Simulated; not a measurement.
# Ge2Sb2Te5: convergence and cost

This session on Ge2Sb2Te5 sets out to see how the k-point mesh on the displaced cell moves the results.

Computed with an electronic-structure code (DFT PBE, scalar-relativistic, plane waves, PAW, unless a step's input says otherwise).

1 further run of the same task is left out (set aside as unsound or not needed). Runs told in other sessions of the task aren't counted.

**1. The system as given**

The structure is monoclinic, space group Cm (No. 8). The conventional cell has a = 13.678 Å, b = 6.132 Å, c = 9.672 Å, α = 90.00°, β = 134.93°, γ = 90.00°. Around Ge (site symmetry m) lie 6 Te at 2.85 to 3.20 Å. Around Ge (site symmetry m) lie 6 Te at 2.82 to 3.19 Å. Sb (site symmetry m) has 6 Te at 2.98 to 3.20 Å in its first shell of neighbours. Sb (site symmetry m) is surrounded by 6 Te at 2.95 to 3.19 Å. Around Te (site symmetry m) lie 3 Sb at 2.98 to 3.07 Å and 2 Ge at 3.05 to 3.20 Å. Te (site symmetry m) has 2 Ge at 2.95 to 3.00 Å and 2 Sb at 3.02 to 3.06 Å in its first shell of neighbours. Around Te (site symmetry m) lie 3 Ge at 2.82 to 3.07 Å and 2 Sb at 3.14 to 3.19 Å. Te (site symmetry m) has 2 Sb at 2.95 to 3.20 Å and 3 Ge at 3.07 to 3.08 Å in its first shell of neighbours. Only part of the 9 independent sites is listed.

As a file:

```
CELL_PARAMETERS angstrom
6.83914 -3.06601 0.00000
6.83914 3.06601 0.00000
-6.83098 0.00000 6.84761
ATOMIC_POSITIONS crystal
Ge 0.49734 0.49734 0.01104
Ge 0.28429 0.28429 0.18783
Sb 0.11187 0.11187 0.41735
Sb 0.90171 0.90171 0.58787
Te 0.39996 0.39996 0.59712
Te 0.20652 0.20652 0.80980
Te 0.00832 0.00832 0.00643
Te 0.79529 0.79529 0.19611
Te 0.59470 0.59470 0.38643
```

The structure comes from the Materials Project (structure only); it is used as listed.

**2. The base run, which the others are set against**

The input, input.yaml:

```yaml
crystal:
  lattice:
    - [6.839136, -3.066006, 0.0]
    - [6.839136, 3.066006, 0.0]
    - [-6.830977, 0.0, 6.847609]
  atoms:
    - { symbol: Ge, position: [0.497343, 0.497343, 0.011044] }
    - { symbol: Ge, position: [0.284287, 0.284287, 0.18783] }
    - { symbol: Sb, position: [0.11187, 0.11187, 0.417352] }
    - { symbol: Sb, position: [0.901708, 0.901708, 0.587873] }
    - { symbol: Te, position: [0.399959, 0.399959, 0.597118] }
    - { symbol: Te, position: [0.206519, 0.206519, 0.809803] }
    - { symbol: Te, position: [0.008324, 0.008324, 0.006435] }
    - { symbol: Te, position: [0.795288, 0.795288, 0.196112] }
    - { symbol: Te, position: [0.594702, 0.594702, 0.386433] }
basis:
  ecutwfc: 420
kpoints:
  mp_grid: { grid: [8, 8, 6] }
hamiltonian:
  xc: pbe
scf:
  occupations: { method: gaussian, width: 0.01 }
output:
  forces: true
  stress: true
  eigenvalues: true
  populations: true
```

It was run beforehand and gave: -6273.2534 eV/atom at zero smearing, pressure -0.07 GPa, largest force 0.153 eV/Å, gap on the mesh 0.05 eV, in 7 SCF cycles and 5.1 min.

The runs on the displaced cell use a copy made earlier, with the atoms moved and the axes strained (about 1 %) at random, so that forces and shear stress do not vanish.

**3. K-point mesh on the displaced cell: 1×1×1**

The input, input.yaml:

```yaml
crystal:
  lattice:
    - [6.7618794303, -3.0484076109, -0.0457210521]
    - [6.7962865522, 3.1251572932, -0.0259911345]
    - [-6.8068961491, -0.0162966897, 6.8670496086]
  atoms:
    - { symbol: Ge, position: [0.4844286385, 0.5144615843, 0.0178556752] }
    - { symbol: Ge, position: [0.2801466767, 0.2863736253, 0.1915939091] }
    - { symbol: Sb, position: [0.117566275, 0.1114979014, 0.418474382] }
    - { symbol: Sb, position: [0.8964760471, 0.8956240433, 0.5877681446] }
    - { symbol: Te, position: [0.3969933311, 0.3981680144, 0.5951349863] }
    - { symbol: Te, position: [0.1930990536, 0.203092764, 0.7990354916] }
    - { symbol: Te, position: [0.0167056774, 0.0086319366, 0.0100963999] }
    - { symbol: Te, position: [0.7964054676, 0.7943584029, 0.2024998271] }
    - { symbol: Te, position: [0.5968308662, 0.5965244965, 0.3890173609] }
basis:
  ecutwfc: 420
kpoints:
  mp_grid: { grid: [1, 1, 1] }
hamiltonian:
  xc: pbe
scf:
  occupations: { method: gaussian, width: 0.01 }
output:
  forces: true
  stress: true
  eigenvalues: true
```

The run is started by

```bash
$ dft run input.yaml --threads 2 --pin off --max-ram 5120MiB --backend cpu --events-out ev --progress --plain --runs-dir out
```

Log (excerpt; [...] marks lines left out):

```text
Warning: RAYON_NUM_THREADS=2 ignored (pool sized by the plan → 2); use --threads N
[...]
Pseudopotentials: kind: paw
Pseudopotential: Ge, paw, valence charge 14, recommended cutoff 420 eV (normal), Ge.paw
Pseudopotential: Sb, paw, valence charge 15, recommended cutoff 420 eV (normal), Sb.paw
Pseudopotential: Te, paw, valence charge 16, recommended cutoff 420 eV (normal), Te.paw
Functional definition: PBE
[...]
Crystal: 9 atoms, lattice volume = 285.875 Å³
Basis set: ecut = 420 eV, 5587 PW (Γ), exchange–correlation on 100×100×144 points (8 copies of the dense FFT grid, shifted against one another)
Bands: 83, of which v1, the nominal top of the filled ones, is band 69 counted from 1 (68 counted from 0)
Symmetry: 1 space group operations
Space group: P1 (ITA 1), of the structure as read, at distance tolerance 6.6e-5 Å
k-points: 1
[...]
SCF iter   1: F=—  HF=-56463.835332 eV  |F-HF|=—  |Δ(HF+E_count)|=         —  Δρ=7.75e-3  dr2=5.44e-1  ethr=1.77e-3  ⟨swp⟩=6.0  Hψ=310  notcnv=0  defer=2
[...]
SCF iter   9: F=-56463.697420 eV  HF=-56463.697420 eV  |F-HF|=9.68e-9  |Δ(HF+E_count)|=   1.89e-7  Δρ=1.91e-6  dr2=2.26e-8  ethr=7.25e-11  ⟨swp⟩=13.0  Hψ=330  notcnv=0
[...]
SCF converged after 9 iterations
Free energy (F): -56463.697420 eV
[...]
E sigma→0 (E₀):  -56463.697420 eV
Fermi energy:    8.666309 eV
[...]
--- Forces (eV/Å), atoms counted from 1 ---
  atom   1  Ge    -0.27847135    -0.55407286    -0.41975334
  atom   2  Ge     0.52834493    -0.16243752    -0.40187909
  atom   3  Sb    -0.82489072     0.20571671     0.33285172
  atom   4  Sb     0.86158580     0.07232066     0.35238472
  atom   5  Te     0.01333817    -0.04957352     0.38138640
  atom   6  Te     0.05445982    -0.11448035     0.31660533
  atom   7  Te    -0.34488765     0.47774180    -0.42586845
  atom   8  Te     0.44404943     0.14746090     0.16181411
[...]
--- Stress (GPa, compression-positive) ---
        1.999290      -0.018353       1.009892
       -0.018353      -1.191739       0.176906
        1.009892       0.176906       0.507933
  P = ⅓ Tr σ = 0.4385 GPa (4.385 kbar)
--- Band table (eV) ---
[...]
```

Wall time 4.5 s (2 threads of Intel Xeon at 2.50GHz (Skylake/Cascade Lake), shared host); peak memory 0.49 GiB.

This run gives -6273.7442 eV/atom at zero smearing, pressure 0.44 GPa, largest force 0.934 eV/Å and a gap of 1.44 eV on the mesh.

**4. K-point mesh on the displaced cell set to 2×2×1**

input.yaml, as its differences from that of step 3:

```diff
@@ -18,3 +18,3 @@
 kpoints:
-  mp_grid: { grid: [1, 1, 1] }
+  mp_grid: { grid: [2, 2, 1] }
 hamiltonian:
```

The run is started by

```bash
$ dft run input.yaml --threads 2 --pin off --max-ram 5120MiB --backend cpu --events-out ev --progress --plain --runs-dir out
```

Log (excerpt; [...] marks lines left out):

```text
Warning: RAYON_NUM_THREADS=2 ignored (pool sized by the plan → 2); use --threads N
[...]
[... 5 set-up lines as earlier in the session ...]
[...]
Crystal: 9 atoms, lattice volume = 285.875 Å³
Basis set: ecut = 420 eV, 5587 PW (Γ), exchange–correlation on 100×100×144 points (8 copies of the dense FFT grid, shifted against one another)
Bands: 83, of which v1, the nominal top of the filled ones, is band 69 counted from 1 (68 counted from 0)
[... 2 set-up lines as earlier in the session ...]
k-points: 4
[...]
SCF converged after 14 iterations
Free energy (F): -56458.839122 eV
[...]
E sigma→0 (E₀):  -56458.838369 eV
Entropy (-TS):   -0.001506 eV (-0.167 meV/atom)
Fermi energy:    8.126273 eV
[...]
--- Forces (eV/Å), atoms counted from 1 ---
  atom   1  Ge     0.05300268     0.25038840    -0.09948598
  atom   2  Ge    -0.08737122     0.07091385     0.03579239
  atom   3  Sb     0.37057679     0.21676265     0.06926103
  atom   4  Sb     0.10504611    -0.18256285    -0.01961326
  atom   5  Te    -0.16064885     0.07501458    -0.09290256
  atom   6  Te    -0.07689516     0.09048184     0.27337143
  atom   7  Te     0.04864842    -0.03264655     0.00180546
  atom   8  Te    -0.11253377    -0.27677655    -0.22913367
[...]
--- Stress (GPa, compression-positive) ---
       -2.366931      -0.088975      -0.837838
       -0.088975       6.021782      -0.003682
       -0.837838      -0.003682      -0.462238
  P = ⅓ Tr σ = 1.0642 GPa (10.642 kbar)
--- Band table (eV) ---
[...]
```

Run time: 11 s. Hardware: 2 threads of Intel Xeon at 2.50GHz (Skylake/Cascade Lake), shared host; peak memory 0.72 GiB.

Read-out: -6273.2043 eV/atom at zero smearing, pressure 1.06 GPa, largest force 0.435 eV/Å and a gap of 0.02 eV on the mesh.

**5. K-point mesh on the displaced cell: 2×2×2**

input.yaml, as its differences from that of step 4:

```diff
@@ -18,3 +18,3 @@
 kpoints:
-  mp_grid: { grid: [2, 2, 1] }
+  mp_grid: { grid: [2, 2, 2] }
 hamiltonian:
```

The run is started by

```bash
$ dft run input.yaml --threads 2 --pin off --max-ram 5120MiB --backend cpu --events-out ev --progress --plain --runs-dir out
```

Log (excerpt; [...] marks lines left out):

```text
Warning: RAYON_NUM_THREADS=2 ignored (pool sized by the plan → 2); use --threads N
[...]
[... 5 set-up lines as earlier in the session ...]
[...]
Crystal: 9 atoms, lattice volume = 285.875 Å³
Basis set: ecut = 420 eV, 5587 PW (Γ), exchange–correlation on 100×100×144 points (8 copies of the dense FFT grid, shifted against one another)
Bands: 83, of which v1, the nominal top of the filled ones, is band 69 counted from 1 (68 counted from 0)
[... 2 set-up lines as earlier in the session ...]
k-points: 8
[...]
SCF converged after 8 iterations
Free energy (F): -56458.040155 eV
[...]
E sigma→0 (E₀):  -56458.040029 eV
Entropy (-TS):   -0.000251 eV (-0.028 meV/atom)
Fermi energy:    8.128882 eV
[...]
--- Forces (eV/Å), atoms counted from 1 ---
  atom   1  Ge     0.09119199     0.22067891     0.07446244
  atom   2  Ge     0.03186045     0.07764447     0.21421928
  atom   3  Sb    -0.04685827     0.10589629     0.04674712
  atom   4  Sb    -0.09913168    -0.00149533    -0.22709071
  atom   5  Te     0.27296513    -0.09276541    -0.03506250
  atom   6  Te     0.16762815     0.05497918     0.06979081
  atom   7  Te    -0.26969665    -0.09356109    -0.01112301
  atom   8  Te    -0.11882884    -0.18141328    -0.08649123
[...]
--- Stress (GPa, compression-positive) ---
        0.829417      -0.205169       0.522937
       -0.205169       3.929775      -0.096869
        0.522937      -0.096869      -0.118041
  P = ⅓ Tr σ = 1.5471 GPa (15.471 kbar)
--- Band table (eV; the first three rows and the last of 8) ---
[...]
```

It took 12 s on 2 threads of Intel Xeon at 2.50GHz (Skylake/Cascade Lake), shared host; peak memory 0.76 GiB.

Result: -6273.1156 eV/atom at zero smearing, pressure 1.55 GPa, largest force 0.290 eV/Å and a gap of 0.03 eV on the mesh.

**6. K-point mesh on the displaced cell set to 4×4×2**

input.yaml, as its differences from that of step 5:

```diff
@@ -18,3 +18,3 @@
 kpoints:
-  mp_grid: { grid: [2, 2, 2] }
+  mp_grid: { grid: [4, 4, 2] }
 hamiltonian:
```

The run is started by

```bash
$ dft run input.yaml --threads 2 --pin off --max-ram 5120MiB --backend cpu --events-out ev --progress --plain --runs-dir out
```

Log (excerpt; [...] marks lines left out):

```text
Warning: RAYON_NUM_THREADS=2 ignored (pool sized by the plan → 2); use --threads N
[...]
[... 5 set-up lines as earlier in the session ...]
[...]
Crystal: 9 atoms, lattice volume = 285.875 Å³
Basis set: ecut = 420 eV, 5587 PW (Γ), exchange–correlation on 100×100×144 points (8 copies of the dense FFT grid, shifted against one another)
Bands: 83, of which v1, the nominal top of the filled ones, is band 69 counted from 1 (68 counted from 0)
[... 2 set-up lines as earlier in the session ...]
k-points: 20 of 32 (time reversal used)
[...]
SCF converged after 7 iterations
Free energy (F): -56459.099530 eV
[...]
E sigma→0 (E₀):  -56459.099497 eV
Entropy (-TS):   -0.000066 eV (-0.007 meV/atom)
Fermi energy:    8.112280 eV
[...]
--- Forces (eV/Å), atoms counted from 1 ---
  atom   1  Ge     0.01371590     0.05819022    -0.04187422
  atom   2  Ge     0.18996645     0.01695352     0.12331772
  atom   3  Sb    -0.43276891     0.08843388     0.12093908
  atom   4  Sb     0.15460115    -0.00646049    -0.00247141
  atom   5  Te     0.43180030    -0.03848844     0.15674135
  atom   6  Te     0.30665447     0.02118131     0.08720346
  atom   7  Te    -0.44765950    -0.01200799    -0.21879488
  atom   8  Te     0.07165832    -0.08720105    -0.21621995
[...]
--- Stress (GPa, compression-positive) ---
        2.697565      -0.208775       0.567528
       -0.208775      -0.927329      -0.102000
        0.567528      -0.102000       0.950969
  P = ⅓ Tr σ = 0.9071 GPa (9.071 kbar)
--- Band table (eV; the first three rows and the last of 20) ---
[...]
```

It took 32 s on 2 threads of Intel Xeon at 2.50GHz (Skylake/Cascade Lake), shared host; peak memory 0.81 GiB.

Read-out: -6273.2333 eV/atom at zero smearing, pressure 0.91 GPa, largest force 0.498 eV/Å and a gap of 0.03 eV on the mesh.

**7. K-point mesh on the displaced cell set to 4×4×4**

input.yaml, as its differences from that of step 6:

```diff
@@ -18,3 +18,3 @@
 kpoints:
-  mp_grid: { grid: [4, 4, 2] }
+  mp_grid: { grid: [4, 4, 4] }
 hamiltonian:
```

The run is started by

```bash
$ dft run input.yaml --threads 2 --pin off --max-ram 5120MiB --backend cpu --events-out ev --progress --plain --runs-dir out
```

Log (excerpt; [...] marks lines left out):

```text
Warning: RAYON_NUM_THREADS=2 ignored (pool sized by the plan → 2); use --threads N
[...]
[... 5 set-up lines as earlier in the session ...]
[...]
Crystal: 9 atoms, lattice volume = 285.875 Å³
Basis set: ecut = 420 eV, 5587 PW (Γ), exchange–correlation on 100×100×144 points (8 copies of the dense FFT grid, shifted against one another)
Bands: 83, of which v1, the nominal top of the filled ones, is band 69 counted from 1 (68 counted from 0)
[... 2 set-up lines as earlier in the session ...]
k-points: 36 of 64 (time reversal used)
[...]
SCF converged after 7 iterations
Free energy (F): -56459.185859 eV
[...]
E sigma→0 (E₀):  -56459.185851 eV
Entropy (-TS):   -0.000015 eV (-0.002 meV/atom)
Fermi energy:    8.109881 eV
[...]
--- Forces (eV/Å), atoms counted from 1 ---
  atom   1  Ge    -0.01447655     0.04074461    -0.06262196
  atom   2  Ge     0.14637490     0.00738640     0.06777226
  atom   3  Sb    -0.36253567     0.06755839     0.12784547
  atom   4  Sb     0.22589417     0.02339732     0.02346270
  atom   5  Te     0.35880592    -0.06139768     0.18513079
  atom   6  Te     0.22545365    -0.00365922     0.14281575
  atom   7  Te    -0.38912300    -0.00846752    -0.24793226
  atom   8  Te     0.09988743    -0.05990472    -0.19453866
[...]
--- Stress (GPa, compression-positive) ---
        2.226619      -0.239608       0.652919
       -0.239608      -0.818300      -0.114773
        0.652919      -0.114773       1.035829
  P = ⅓ Tr σ = 0.8147 GPa (8.147 kbar)
--- Band table (eV; the first three rows and the last of 36) ---
[...]
```

Wall time 61 s (2 threads of Intel Xeon at 2.50GHz (Skylake/Cascade Lake), shared host); peak memory 1 GiB.

This run gives -6273.2429 eV/atom at zero smearing, pressure 0.81 GPa, largest force 0.461 eV/Å and a gap of 0.03 eV on the mesh.

**8. What the k-point mesh on the displaced cell changes**

ΔE: energy per atom at zero smearing, less that of the run at 6×6×4. Pressure is positive in compression.

```
 mesh  ΔE (meV/atom)  pressure (GPa)  largest change of a force component (eV/Å)  gap on the mesh (eV)  irreducible points  SCF cycles  CPU time
1×1×1           -501            0.44                                       0.600                 1.439                   1           9     7.8 s
2×2×1           38.9            1.06                                       0.795                 0.016                   4          14      19 s
2×2×2            128            1.55                                       0.377                 0.029                   8           8      22 s
4×4×2           9.90            0.91                                       0.107                 0.027                  20           7      61 s
4×4×4           0.31            0.81                                       0.061                 0.032                  36           7     2 min
6×6×4           0.00            0.86                                       0.000                 0.035                  76           7   4.6 min
```

CPU times come from a shared host, so they are rough.

**9. Outcome**

| quantity | value |
| --- | --- |
| k-point mesh on the displaced cell: within 10 and 1 meV/atom of 6×6×4 from | 4×4×2; 4×4×4 |

What this shows: For the k-point mesh on the displaced cell, the energy stays within 1 meV/atom of the reference from 4×4×4 on, at about 0.43 of the reference's time. That is measured against the best run here, which may itself be short of the limit. A mesh shows the true gap only if it holds both band edges, so the gap need not fall steadily as the mesh grows. The error changes sign along the series, since a k mesh isn't variational. Forces come within 0.01 eV/Å only at the reference itself. These runs have no spin-orbit coupling; with Sb, Te it would split and shift bands.
